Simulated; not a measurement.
# AlGaN2: the cost of one run

Program: an electronic-structure code. Level of theory: DFT PBE, scalar-relativistic, plane waves, PAW. These are calculated values, not measurements.

## 1. The starting structure

The structure is trigonal, space group P3m1 (No. 156). Conventional cell: a = 3.145 Å, b = 3.145 Å, c = 5.097 Å, α = 90.00°, β = 90.00°, γ = 120.00°. Around Al (site symmetry 3m) lie 4 N at 1.89 to 1.90 Å. Ga (site symmetry 3m) is surrounded by 4 N at 1.93 to 1.96 Å. N (site symmetry 3m) is surrounded by 3 Al at 1.90 Å and 1 Ga at 1.96 Å. N (site symmetry 3m) is surrounded by 1 Al at 1.89 Å and 3 Ga at 1.93 Å.

Coordinates:

```cif
data_structure
_symmetry_space_group_name_H-M 'P3m1'
_symmetry_Int_Tables_number 156
_cell_length_a 3.1453
_cell_length_b 3.1453
_cell_length_c 5.0969
_cell_angle_alpha 90.000
_cell_angle_beta 90.000
_cell_angle_gamma 120.000
_cell_volume 43.67
loop_
_atom_site_label
_atom_site_type_symbol
_atom_site_symmetry_multiplicity
_atom_site_Wyckoff_symbol
_atom_site_fract_x
_atom_site_fract_y
_atom_site_fract_z
_atom_site_occupancy
Al1 Al 1 a 0.00000 0.00000 0.00074 1
Ga1 Ga 1 b 0.33333 0.66667 0.50283 1
N1 N 1 b 0.33333 0.66667 0.88820 1
N2 N 1 a 0.00000 0.00000 0.37184 1
```

The runs take a perfect supercell of 48 atoms; the defect goes to fractional position (0.249, 0.415, 0.167).

## 2. The perfect supercell

File input.yaml:

```yaml
crystal:
  lattice:
    - [-4.717924, 2.723895, 5.096894]
    - [4.717924, -2.723895, 5.096894]
    - [4.717924, 8.171684, -5.096893]
  atoms:
    - { symbol: Al, position: [0.499632, 0.499632, 0.0] }
    - { symbol: Al, position: [0.999632, 0.999632, 0.0] }
    - { symbol: Al, position: [0.832965, 0.332965, 0.166667] }
    - { symbol: Al, position: [0.332965, 0.832965, 0.166667] }
    - { symbol: Al, position: [0.166299, 0.166299, 0.333333] }
    - { symbol: Al, position: [0.666299, 0.666299, 0.333333] }
    - { symbol: Al, position: [0.499632, 0.999632, 0.5] }
    - { symbol: Al, position: [0.999632, 0.499632, 0.5] }
    - { symbol: Al, position: [0.832965, 0.832965, 0.666667] }
    - { symbol: Al, position: [0.332965, 0.332965, 0.666667] }
    - { symbol: Al, position: [0.166299, 0.666299, 0.833333] }
    - { symbol: Al, position: [0.666299, 0.166299, 0.833333] }
    - { symbol: Ga, position: [0.248587, 0.415253, 0.166667] }
    - { symbol: Ga, position: [0.748587, 0.915253, 0.166667] }
    - { symbol: Ga, position: [0.581921, 0.248587, 0.333333] }
    - { symbol: Ga, position: [0.081921, 0.748587, 0.333333] }
    - { symbol: Ga, position: [0.915254, 0.08192, 0.5] }
    - { symbol: Ga, position: [0.415254, 0.58192, 0.5] }
    - { symbol: Ga, position: [0.248587, 0.915253, 0.666667] }
    - { symbol: Ga, position: [0.748587, 0.415253, 0.666667] }
    - { symbol: Ga, position: [0.581921, 0.748587, 0.833333] }
    - { symbol: Ga, position: [0.081921, 0.248587, 0.833333] }
    - { symbol: Ga, position: [0.915254, 0.58192, 0.0] }
    - { symbol: Ga, position: [0.415254, 0.08192, 0.0] }
    - { symbol: "N", position: [0.055901, 0.222568, 0.166667] }
    - { symbol: "N", position: [0.555901, 0.722568, 0.166667] }
    - { symbol: "N", position: [0.389235, 0.055902, 0.333333] }
    - { symbol: "N", position: [0.889235, 0.555902, 0.333333] }
    - { symbol: "N", position: [0.722568, 0.889235, 0.5] }
    - { symbol: "N", position: [0.222568, 0.389235, 0.5] }
    - { symbol: "N", position: [0.055901, 0.722568, 0.666667] }
    - { symbol: "N", position: [0.555901, 0.222568, 0.666667] }
    - { symbol: "N", position: [0.389235, 0.555902, 0.833333] }
    - { symbol: "N", position: [0.889235, 0.055902, 0.833333] }
    - { symbol: "N", position: [0.722568, 0.389235, 0.0] }
    - { symbol: "N", position: [0.222568, 0.889235, 0.0] }
    - { symbol: "N", position: [0.314079, 0.314079, 0.0] }
    - { symbol: "N", position: [0.814079, 0.814079, 0.0] }
    - { symbol: "N", position: [0.647412, 0.147412, 0.166667] }
    - { symbol: "N", position: [0.147412, 0.647412, 0.166667] }
    - { symbol: "N", position: [0.980746, 0.980746, 0.333333] }
    - { symbol: "N", position: [0.480746, 0.480746, 0.333333] }
    - { symbol: "N", position: [0.314079, 0.814079, 0.5] }
    - { symbol: "N", position: [0.814079, 0.314079, 0.5] }
    - { symbol: "N", position: [0.647412, 0.647412, 0.666667] }
    - { symbol: "N", position: [0.147412, 0.147412, 0.666667] }
    - { symbol: "N", position: [0.980746, 0.480746, 0.833333] }
    - { symbol: "N", position: [0.480746, 0.980746, 0.833333] }
basis:
  ecutwfc: 420
  fft_grid_basis: typed
kpoints:
  mp_grid: { grid: [2, 2, 2] }
hamiltonian:
  xc: pbe
  pseudopotentials: { kind: paw }
scf:
  occupations: { method: gaussian, width: 0.05 }
output:
  forces: true
  stress: false
  eigenvalues: true
  bader: false
  write_density: true
  volumetric_format: npy
```

Launch:

```sh
$ dft run input.yaml --threads 4 --pin off --max-ram 10240MiB --backend cpu --events-out ev --progress --plain --runs-dir out
```

**Question.** How long does this run take on 4 threads of Intel Xeon Platinum 8259CL at 2.50GHz (Skylake/Cascade Lake), shared host, and how much memory does it need?

About 8.7 s, with a peak of 2.6 GiB.
